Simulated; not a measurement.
# AlCN: a trial structure relaxed, part 3 of 4

Where does this trial cell of AlCN go when cell and atoms are let free?

DFT PBE, scalar-relativistic, plane waves, PAW. Earlier steps stand in the parts before.

**5. Coarse relaxation, continued**

The end of the coarse run is made exact in the group found at a tolerance of 0.06 Å and reduced to its primitive cell.

Contents of input.yaml:

```yaml
crystal:
  lattice:
    - [3.3275706991, 0.0, 0.0]
    - [-1.6637853496, 2.8817607583, 0.0]
    - [0.0, 0.0, 2.7715118453]
  atoms:
    - { symbol: Al, position: [0.0, 0.0, 0.0] }
    - { symbol: C, position: [0.6666666667, 0.3333333333, 0.5] }
    - { symbol: "N", position: [0.3333333333, 0.6666666667, 0.5] }
basis:
  ecutwfc: 420
kpoints:
  mp_grid: { grid: [6, 6, 6] }
hamiltonian:
  xc: pbe
scf:
  occupations: { method: gaussian, width: 0.1 }
  lower_state_search: "off"
output:
  forces: true
  stress: true
  eigenvalues: true
relax:
  adjacent_minimum: "off"
  f_tol: 0.04
  max_steps: 70
  cell: { stress_tol: 0.4 }
```

Started as:

```
> dft run input.yaml --threads 1 --pin off --max-ram 2560MiB --backend cpu --events-out ev --progress --plain --runs-dir out
```

Standard output:

```text
Warning: RAYON_NUM_THREADS=1 ignored (pool sized by the plan → 1); use --threads N
Engine: dft, aarch64-unknown-linux-gnu
Pseudopotentials: kind: paw
Pseudopotential: Al, paw, valence charge 3, recommended cutoff 420 eV (normal), Al.paw
Pseudopotential: C, paw, valence charge 4, recommended cutoff 420 eV (normal), C.paw
Pseudopotential: N, paw, valence charge 5, recommended cutoff 420 eV (normal), N.paw
Functional definition: PBE
  parameter kappa = 0.804
  parameter beta = 0.06672455060314922
  exchange = pbe_x(kappa = kappa, mu = beta*pi^2/3)
  correlation = pbe_c(beta = beta)
Crystal: 3 atoms, lattice volume = 26.577 Å³
Basis set: ecut = 420 eV, 525 PW (Γ), exchange–correlation on 48×48×40 points (8 copies of the dense FFT grid, shifted against one another)
Bands: 10, of which v1, the nominal top of the filled ones, is band 6 counted from 1 (5 counted from 0)
Symmetry: 12 space group operations
Space group: P-6m2 (ITA 187), of the structure as read, at distance tolerance 3.0e-5 Å
k-points: 28 of 216 (time reversal used)
Non-local potential: Al, projectors of the file, l = 0: 2, l = 1: 2, l = 2: 1
Non-local potential: C, projectors of the file, l = 0: 2, l = 1: 2, l = 2: 1
Non-local potential: N, projectors of the file, l = 0: 2, l = 1: 2, l = 2: 1
PAW form: soft (Blöchl's): semilocal exchange-correlation on the pseudo side does not see the compensation charge
PAW one-centre angular grid: Al, 110 points (default); XC on 64 Gauss nodes
PAW one-centre angular grid: C, 110 points (default); XC on 64 Gauss nodes
PAW one-centre angular grid: N, 110 points (default); XC on 64 Gauss nodes
Initial density: superposition of atomic densities (neutral atoms: chi_scale 0, normalization atom), corrected by the library's trained network
Initial wavefunctions: pseudopotential atomic-orbital guess
Functional: x = pbe(κ = 0.804, μ = 0.2195149727645171), c = pbe(β = 0.06672455060314922)
SCF iter   1: F=—  HF=-1166.770988 eV  |F-HF|=—  |Δ(HF+E_count)|=         —  Δρ=1.30e-2  dr2=2.52e-2  ethr=1.77e-3  ⟨swp⟩=5.1  Hψ=1646  notcnv=0
preconditioner: auto → none  [insulator: Δε(μ)=0.229 eV  Ē_g=11.470 eV  σ=0.100 eV  W_gap=0.69  n_scr=8 (ndim 8)  ℏωp=25.0 eV  f_vac=0.000  D(μ)=0.45/eV (n_scr^D=0)  ε∞_Penn≈5.7]
SCF iter   2: F=—  HF=-1166.766120 eV  |F-HF|=—  |Δ(HF+E_count)|=   4.87e-3  Δρ=5.75e-3  dr2=4.66e-3  ethr=2.10e-4  ⟨swp⟩=1.0  Hψ=504  notcnv=0
SCF iter   3: F=—  HF=-1166.765359 eV  |F-HF|=—  |Δ(HF+E_count)|=   7.61e-4  Δρ=3.05e-4  dr2=8.54e-6  ethr=3.88e-5  ⟨swp⟩=2.0  Hψ=432  notcnv=0
SCF iter   4: F=—  HF=-1166.765401 eV  |F-HF|=—  |Δ(HF+E_count)|=   4.24e-5  Δρ=3.42e-5  dr2=2.82e-7  ethr=7.12e-8  ⟨swp⟩=2.4  Hψ=452  notcnv=0
iter 5 did not close the SCF: its close was put off for the readings that it lacked (scf_convergence_deferred on its scf_iter line)
SCF iter   5: F=-1166.765401 eV  HF=-1166.765401 eV  |F-HF|=9.61e-10  |Δ(HF+E_count)|=   8.08e-8  Δρ=5.71e-6  dr2=4.71e-9  ethr=2.35e-9  ⟨swp⟩=2.8  Hψ=457  notcnv=0
SCF iter   6: F=-1166.765401 eV  HF=-1166.765401 eV  |F-HF|=9.73e-11  |Δ(HF+E_count)|=  5.71e-10  Δρ=1.05e-6  dr2=9.81e-11  ethr=3.92e-11  ⟨swp⟩=2.0  Hψ=890  notcnv=0
SCF 1 converged in 6 iterations: F = -1166.765401 eV  dr2 = 9.81e-11
relax step   1: F+E_penalty+E_count = -1166.76540120 eV  Δ(F+E_penalty+E_count) = +0.000e0 eV  max|allowed force component| = 4.873e-16 eV/Å  Δτ_max = 0.0000 Å  P = -0.434 GPa  Ω = 26.577 Å³  (6 SCF iters, dr2 threshold 1.00e-7 eV, accepted)
Crystal: 3 atoms, lattice volume = 26.706 Å³
Initial density: handed on by an earlier stage of this run
Initial wavefunctions: those handed on with the density
iter 1 solved again at ethr=1.95e-5 eV; its pass at ethr=3.10e-3 eV (dr2=2.33e-3 eV) is discarded
SCF iter   1: F=—  HF=-1166.771072 eV  |F-HF|=—  |Δ(HF+E_count)|=         —  Δρ=3.73e-3  dr2=2.42e-3  ethr=1.95e-5  ⟨swp⟩=1.0  Hψ=2044  notcnv=0
preconditioner: auto → none  [insulator: Δε(μ)=0.132 eV  Ē_g=11.540 eV  σ=0.100 eV  W_gap=0.62  n_scr=8 (ndim 8)  ℏωp=24.9 eV  f_vac=0.000  D(μ)=0.67/eV (n_scr^D=0)  ε∞_Penn≈5.7]
SCF iter   2: F=—  HF=-1166.770498 eV  |F-HF|=—  |Δ(HF+E_count)|=   5.74e-4  Δρ=1.50e-3  dr2=3.09e-4  ethr=1.95e-5  ⟨swp⟩=2.0  Hψ=403  notcnv=0
SCF iter   3: F=—  HF=-1166.770442 eV  |F-HF|=—  |Δ(HF+E_count)|=   5.59e-5  Δρ=2.05e-4  dr2=4.10e-6  ethr=2.57e-6  ⟨swp⟩=2.0  Hψ=416  notcnv=0
SCF iter   4: F=—  HF=-1166.770496 eV  |F-HF|=—  |Δ(HF+E_count)|=   5.34e-5  Δρ=2.01e-5  dr2=3.60e-8  ethr=3.41e-8  ⟨swp⟩=1.5  Hψ=323  notcnv=0
iter 5 did not close the SCF: its close was put off for the readings that it lacked (scf_convergence_deferred on its scf_iter line)
SCF iter   5: F=-1166.770496 eV  HF=-1166.770496 eV  |F-HF|=8.87e-11  |Δ(HF+E_count)|=   2.57e-8  Δρ=1.24e-6  dr2=1.55e-10  ethr=3.00e-10  ⟨swp⟩=2.2  Hψ=430  notcnv=0
SCF iter   6: F=-1166.770496 eV  HF=-1166.770496 eV  |F-HF|=0.00e0  |Δ(HF+E_count)|=  1.02e-10  Δρ=8.39e-8  dr2=1.13e-12  ethr=1.29e-12  ⟨swp⟩=1.0  Hψ=827  notcnv=0
SCF 2 converged in 6 iterations: F = -1166.770496 eV  dr2 = 1.13e-12
relax step   2: F+E_penalty+E_count = -1166.77049559 eV  Δ(F+E_penalty+E_count) = -5.094e-3 eV  max|allowed force component| = 6.970e-16 eV/Å  Δτ_max = 0.0000 Å  P = +0.005 GPa  Ω = 26.706 Å³  energy of the carried Pulay correction = -9.017e-4 eV  (6 SCF iters, dr2 threshold 3.00e-7 eV, accepted)
Crystal: 3 atoms, lattice volume = 26.656 Å³
iter 1 solved again at ethr=3.30e-6 eV; its pass at ethr=3.10e-3 eV (dr2=3.96e-4 eV) is discarded
SCF iter   1: F=—  HF=-1166.774909 eV  |F-HF|=—  |Δ(HF+E_count)|=         —  Δρ=1.36e-3  dr2=4.03e-4  ethr=3.30e-6  ⟨swp⟩=2.3  Hψ=2014  notcnv=0
preconditioner: auto → none  [insulator: Δε(μ)=0.234 eV  Ē_g=11.526 eV  σ=0.100 eV  W_gap=0.84  n_scr=8 (ndim 8)  ℏωp=24.9 eV  f_vac=0.000  D(μ)=0.54/eV (n_scr^D=0)  ε∞_Penn≈5.7]
SCF iter   2: F=—  HF=-1166.774823 eV  |F-HF|=—  |Δ(HF+E_count)|=   8.61e-5  Δρ=5.39e-4  dr2=5.45e-5  ethr=3.30e-6  ⟨swp⟩=1.4  Hψ=306  notcnv=0
SCF iter   3: F=—  HF=-1166.774860 eV  |F-HF|=—  |Δ(HF+E_count)|=   3.69e-5  Δρ=6.95e-5  dr2=6.91e-7  ethr=4.55e-7  ⟨swp⟩=1.4  Hψ=307  notcnv=0
iter 4 did not close the SCF: its close was put off for the readings that it lacked (scf_convergence_deferred on its scf_iter line)
SCF iter   4: F=-1166.774860 eV  HF=-1166.774860 eV  |F-HF|=1.31e-10  |Δ(HF+E_count)|=   2.23e-8  Δρ=9.82e-6  dr2=1.31e-8  ethr=5.76e-9  ⟨swp⟩=1.9  Hψ=362  notcnv=0
iter 5 did not close the SCF: its close was put off for the readings that it lacked (scf_convergence_deferred on its scf_iter line)
SCF iter   5: F=-1166.774860 eV  HF=-1166.774860 eV  |F-HF|=3.48e-11  |Δ(HF+E_count)|=   3.90e-9  Δρ=1.30e-6  dr2=1.83e-10  ethr=1.09e-10  ⟨swp⟩=2.2  Hψ=441  notcnv=0
SCF iter   6: F=-1166.774860 eV  HF=-1166.774860 eV  |F-HF|=2.27e-13  |Δ(HF+E_count)|=  8.12e-11  Δρ=1.66e-7  dr2=3.39e-12  ethr=1.53e-12  ⟨swp⟩=1.0  Hψ=821  notcnv=0
SCF 3 converged in 6 iterations: F = -1166.774860 eV  dr2 = 3.39e-12
relax step   3: F+E_penalty+E_count = -1166.77486004 eV  Δ(F+E_penalty+E_count) = -4.364e-3 eV  max|allowed force component| = 4.965e-16 eV/Å  Δτ_max = 0.0000 Å  P = -0.174 GPa  Ω = 26.656 Å³  energy of the carried Pulay correction = -5.738e-4 eV  (6 SCF iters, dr2 threshold 3.00e-7 eV, accepted)
Crystal: 3 atoms, lattice volume = 26.632 Å³
iter 1 solved again at ethr=8.90e-8 eV; its pass at ethr=3.10e-3 eV (dr2=1.07e-5 eV) is discarded
SCF iter   1: F=—  HF=-1166.775042 eV  |F-HF|=—  |Δ(HF+E_count)|=         —  Δρ=2.51e-4  dr2=1.06e-5  ethr=8.90e-8  ⟨swp⟩=2.1  Hψ=1921  notcnv=0
preconditioner: auto → none  [insulator: Δε(μ)=0.264 eV  Ē_g=11.525 eV  σ=0.100 eV  W_gap=0.89  n_scr=8 (ndim 8)  ℏωp=24.9 eV  f_vac=0.000  D(μ)=0.53/eV (n_scr^D=0)  ε∞_Penn≈5.7]
SCF iter   2: F=—  HF=-1166.775087 eV  |F-HF|=—  |Δ(HF+E_count)|=   4.43e-5  Δρ=1.03e-4  dr2=1.43e-6  ethr=8.82e-8  ⟨swp⟩=1.4  Hψ=309  notcnv=0
iter 3 did not close the SCF: its close was put off for the readings that it lacked (scf_convergence_deferred on its scf_iter line)
SCF iter   3: F=-1166.775086 eV  HF=-1166.775086 eV  |F-HF|=2.08e-9  |Δ(HF+E_count)|=   3.40e-7  Δρ=1.28e-5  dr2=1.98e-8  ethr=1.19e-8  ⟨swp⟩=1.2  Hψ=297  notcnv=0
iter 4 did not close the SCF: its close was put off for the readings that it lacked (scf_convergence_deferred on its scf_iter line)
SCF iter   4: F=-1166.775086 eV  HF=-1166.775086 eV  |F-HF|=1.63e-10  |Δ(HF+E_count)|=   1.84e-9  Δρ=1.50e-6  dr2=4.30e-10  ethr=1.65e-10  ⟨swp⟩=1.6  Hψ=331  notcnv=0
iter 5 did not close the SCF: its close was put off for the readings that it lacked (scf_convergence_deferred on its scf_iter line)
SCF iter   5: F=-1166.775086 eV  HF=-1166.775086 eV  |F-HF|=6.82e-13  |Δ(HF+E_count)|=  4.00e-11  Δρ=2.37e-7  dr2=7.23e-12  ethr=3.58e-12  ⟨swp⟩=2.3  Hψ=426  notcnv=0
SCF iter   6: F=-1166.775086 eV  HF=-1166.775086 eV  |F-HF|=4.55e-13  |Δ(HF+E_count)|=  2.27e-13  Δρ=3.29e-8  dr2=1.77e-13  ethr=1.00e-12  ⟨swp⟩=1.0  Hψ=672  notcnv=0
SCF 4 converged in 6 iterations: F = -1166.775086 eV  dr2 = 1.77e-13
relax step   4: F+E_penalty+E_count = -1166.77508629 eV  Δ(F+E_penalty+E_count) = -2.263e-4 eV  max|allowed force component| = 7.001e-16 eV/Å  Δτ_max = 0.0000 Å  P = -0.107 GPa  Ω = 26.632 Å³  energy of the carried Pulay correction = -4.684e-4 eV  (6 SCF iters, dr2 threshold 3.00e-7 eV, accepted)
Initial wavefunctions: pseudopotential atomic-orbital guess (no wavefunctions were taken with the density)
iter 1 solved again at ethr=2.71e-8 eV; its pass at ethr=3.10e-3 eV (dr2=3.26e-6 eV) is discarded
SCF iter   1: F=—  HF=-1166.775553 eV  |F-HF|=—  |Δ(HF+E_count)|=         —  Δρ=8.98e-5  dr2=1.98e-7  ethr=2.71e-8  ⟨swp⟩=3.2  Hψ=2474  notcnv=0
preconditioner: auto → none  [insulator: Δε(μ)=0.262 eV  Ē_g=11.525 eV  σ=0.100 eV  W_gap=0.88  n_scr=8 (ndim 8)  ℏωp=24.9 eV  f_vac=0.000  D(μ)=0.53/eV (n_scr^D=0)  ε∞_Penn≈5.7]
SCF iter   2: F=—  HF=-1166.775601 eV  |F-HF|=—  |Δ(HF+E_count)|=   4.74e-5  Δρ=4.49e-5  dr2=4.35e-8  ethr=1.65e-9  ⟨swp⟩=2.1  Hψ=438  notcnv=0
iter 3 did not close the SCF: its close was put off for the readings that it lacked (scf_convergence_deferred on its scf_iter line)
SCF iter   3: F=-1166.775601 eV  HF=-1166.775601 eV  |F-HF|=2.23e-9  |Δ(HF+E_count)|=   5.01e-7  Δρ=3.44e-6  dr2=7.17e-10  ethr=3.62e-10  ⟨swp⟩=2.0  Hψ=438  notcnv=0
iter 4 did not close the SCF: its close was put off for the readings that it lacked (scf_convergence_deferred on its scf_iter line)
SCF iter   4: F=-1166.775601 eV  HF=-1166.775601 eV  |F-HF|=3.87e-11  |Δ(HF+E_count)|=   2.46e-9  Δρ=5.02e-7  dr2=1.98e-11  ethr=5.98e-12  ⟨swp⟩=2.1  Hψ=444  notcnv=0
iter 5 did not close the SCF: its close was put off for the readings that it lacked (scf_convergence_deferred on its scf_iter line)
SCF iter   5: F=-1166.775601 eV  HF=-1166.775601 eV  |F-HF|=6.82e-13  |Δ(HF+E_count)|=  4.21e-11  Δρ=6.68e-8  dr2=4.02e-13  ethr=1.00e-12  ⟨swp⟩=1.0  Hψ=280  notcnv=0
SCF iter   6: F=-1166.775601 eV  HF=-1166.775601 eV  |F-HF|=2.27e-13  |Δ(HF+E_count)|=  6.82e-13  Δρ=3.31e-9  dr2=1.11e-15  ethr=1.00e-12  ⟨swp⟩=1.0  Hψ=672  notcnv=0
SCF 5 converged in 6 iterations: F = -1166.775601 eV  dr2 = 1.11e-15
relax step   5: F+E_penalty+E_count = -1166.77560101 eV  Δ(F+E_penalty+E_count) = -5.147e-4 eV  max|allowed force component| = 4.996e-16 eV/Å  Δτ_max = 0.0000 Å  P = -0.065 GPa  Ω = 26.632 Å³  stress off target by 1.30e-1 GPa  SCF on the basis re-selected at this cell (its energy is not comparable with the rows above)  (6 SCF iters)
basis re-selected at this cell: Δ(F+E_penalty+E_count) = -5.147e-4 eV, ΔP = +0.042 GPa vs the last step (what re-selecting the basis moved, of the pressure what is left beyond the Pulay correction that the steps carried, after the strain that the cell walked since its last selection, with what the two solves' SCF thresholds leave and, on support functions, any second-order correction that the steps lacked; it is no measure of the basis error at this ecutwfc). This SCF's stress stands 1.30e-1 GPa from its target on what of the cell is left free (relax.cell.stress_tol is 4.00e-1 GPa) and its largest allowed force component is 5.00e-16 eV/Å (relax.f_tol is 4.00e-2 eV/Å): within both
SCF converged after 6 iterations
Free energy (F): -1166.775601 eV
Harris-Foulkes:  -1166.775601 eV  (|F-HF|=2.27e-13)
Internal energy: -1166.772933 eV  (E = F + TS)
E sigma→0 (E₀):  -1166.774267 eV
Entropy (-TS):   -0.002668 eV (-0.889 meV/atom)
Fermi energy:    11.334440 eV
--- Per-component energies (eV) ---
  E_band       = 41.323587
  E_kinetic    = 233.734648
  E_local      = -247.475325  (includes V_loc(G=0)·N_el)
  E_nonlocal   = 83.833135
  E_hartree    = 80.598953
  E_xc         = -147.378683
  E_vxc        = -164.383314  (∫ρ·V_xc dr)
  E_paw        = -690.487277  (= ΣΔE_a)
  E_vpaw       = -25.583541  (= ΣTr[D̂ρ^β])
  E_aug_tail   = 0.000077  (compensation charges beyond the density's cutoff)
  E_ewald      = -479.598462
  E_smearing   = -0.002668  (= −TS)
  E_closure    = -0.000000  (closes the sum)
  Σ components = -1166.775601   (vs F -1166.775601, Δ=0.00e0)
--- Forces (eV/Å), atoms counted from 1 ---
  atom   1  Al     0.00000000    -0.00000000     0.00000000
  atom   2  C      0.00000000     0.00000000     0.00000000
  atom   3  N     -0.00000000    -0.00000000     0.00000000
  max |Σ_I F_I| component: 2.78e-16 eV/Å
--- Stress (GPa, compression-positive) ---
       -0.129722      -0.000000       0.000000
       -0.000000      -0.129722       0.000000
        0.000000       0.000000       0.063293
  P = ⅓ Tr σ = -0.0654 GPa (-0.654 kbar)
--- Band table (eV; the first three rows and the last of 28) ---
  k-point 0: bands = ["-7.9867", "4.1890", "5.4791", "5.4791", "7.2920", "10.2220", "10.2220", "12.5793", "13.8785", "16.0269"]
  k-point 1: bands = ["-7.6765", "4.0198", "5.6643", "5.6643", "5.6709", "10.4946", "10.4946", "12.9845", "13.7571", "17.7730"]
  k-point 2: bands = ["-6.9187", "2.0365", "5.3935", "6.0703", "6.0703", "11.1507", "11.1507", "11.6649", "15.0681", "19.4515"]
  k-point 27: bands = ["-4.2844", "-0.4790", "2.2251", "4.7429", "5.5163", "10.3146", "12.0597", "12.5530", "15.4364", "18.1918"]
--- Relaxed structure (4 steps of the walk, 4 accepted, 1 SCFs on fresh bases) ---
  F+E_penalty+E_count = -1166.77560101 eV   max|allowed force component| = 4.996e-16 eV/Å   (the final SCF, on the basis selected at the relaxed cell)
  cell:  # Å, volume = 26.6323 Å³
    - [3.307974957567341, 2.869742348737298e-11, 0.0]
    - [-1.6539874788085234, 2.864790348321719, 0.0]
    - [0.0, 0.0, 2.810308804123238]
  atoms:
    - { symbol: Al, position: [1.0044270691772705e-34, 5.940596294783731e-35, 0.0] }
    - { symbol: C, position: [0.6666666666666666, 0.33333333333333337, 0.5] }
    - { symbol: N, position: [0.33333333333333337, 0.6666666666666669, 0.5] }
```

It took 5.3 s on 1 thread of Arm Neoverse V1, shared host; peak memory 0.28 GiB.

Relaxation path:

| step | energy from step 1 (eV/cell) | largest force component (eV/Å) | pressure (GPa) | volume (Å³) |
| --- | --- | --- | --- | --- |
| 1 | 0.0000 | 0.0000 | -0.43 | 26.58 |
| 2 | -0.0051 | 0.0000 | 0.00 | 26.71 |
| 3 | -0.0095 | 0.0000 | -0.17 | 26.66 |
| 4 | -0.0097 | 0.0000 | -0.11 | 26.63 |
| 5 | -0.0102 | 0.0000 | -0.07 | 26.63 |

Step 1 is the start. Step 5 repeats the geometry before it on a plane-wave basis chosen anew for that cell, so its energy need not be comparable with the rows above.

|  | before | after | change |
| --- | --- | --- | --- |
| a (Å) | 3.328 | 3.308 | -0.6 % |
| b (Å) | 3.328 | 3.308 | -0.6 % |
| c (Å) | 2.772 | 2.810 | +1.4 % |
| volume (Å³/atom) | 8.86 | 8.88 | +0.2 % |
| shortest distance (Å) | 1.921 | 1.910 | -0.6 % |
| space group (0.01 Å) | P-6m2 | P-6m2 | same |

Forces and stress were held to the start's 12 operations: a distortion of lower symmetry was not tested.

**6. Spin check on a coarse mesh**

Contents of input.yaml:

```yaml
crystal:
  lattice:
    - [3.3079749576, 0.0, 0.0]
    - [-1.6539874788, 2.8647903483, 0.0]
    - [0.0, 0.0, 2.8103088041]
  atoms:
    - { symbol: Al, position: [0.0, 0.0, 0.0] }
    - { symbol: C, position: [0.6666666667, 0.3333333333, 0.5], spin: 1.0 }
    - { symbol: "N", position: [0.3333333333, 0.6666666667, 0.5], spin: 1.0 }
basis:
  ecutwfc: 420
kpoints:
  mp_grid: { grid: [6, 6, 6] }
hamiltonian:
  xc: pbe
scf:
  occupations: { method: gaussian, width: 0.1 }
  lower_state_search: "off"
output:
  forces: true
  stress: true
  eigenvalues: true
  populations: true
magnetization:
  spin_polarized: true
```

Started as:

```
> dft run input.yaml --threads 1 --pin off --max-ram 2560MiB --backend cpu --events-out ev --progress --plain --runs-dir out
```

Standard output, shortened:

```text
[...]
SCF converged after 17 iterations
Magnetization: 0.0000 μB (6.0000 up, 6.0000 down)
Absolute magnetization: 0.0000 μB (∫|ρ↑−ρ↓|, with the PAW one-centre terms)
Spin contamination: 0.0000 ħ² per cell (⟨S²⟩ above its minimum at these occupations)
Per-site moments (μB) at R_I (Å): [(1.7225960686141992e-7, 0.978070903076016), (9.409518367671735e-7, 0.7878173457913483), (-8.934848581096895e-7, 0.7878173457913483)]
[...]
        0.000000       0.000000       0.063292
  P = ⅓ Tr σ = -0.0654 GPa (-0.654 kbar)
--- Band table (eV; the first three rows and the last of 56) ---
  k-point 0 ↑: bands = ["-7.9867", "4.1890", "5.4791", "5.4791", "7.2920", "10.2220", "10.2220", "12.5793", "13.8785", "16.0269", "23.4883"]
[...]
--- Löwdin populations: 3 sites ---
  site symbol       q [e]    m [muB]
     0     Al      1.9797     0.0000
     1      C      4.4202     0.0000
     2      N      5.4712    -0.0000
  spilling = 0.010739 (of n_electrons = 12.000000)
```

Run time: 3.7 s. Hardware: 1 thread of Arm Neoverse V1, shared host; peak memory 0.27 GiB.

By site:

```csv
atom,Löwdin electrons
Al1,1.98
C2,4.42
N3,5.47
```

The same cell is solved with trial moments on C and N. The largest site moment that stays is 0.00 μB and the cell's total 0.00 μB. The workflow keeps spin only above 0.25 μB on a site, so the next run goes without spin.

[end of part 3 of 4]
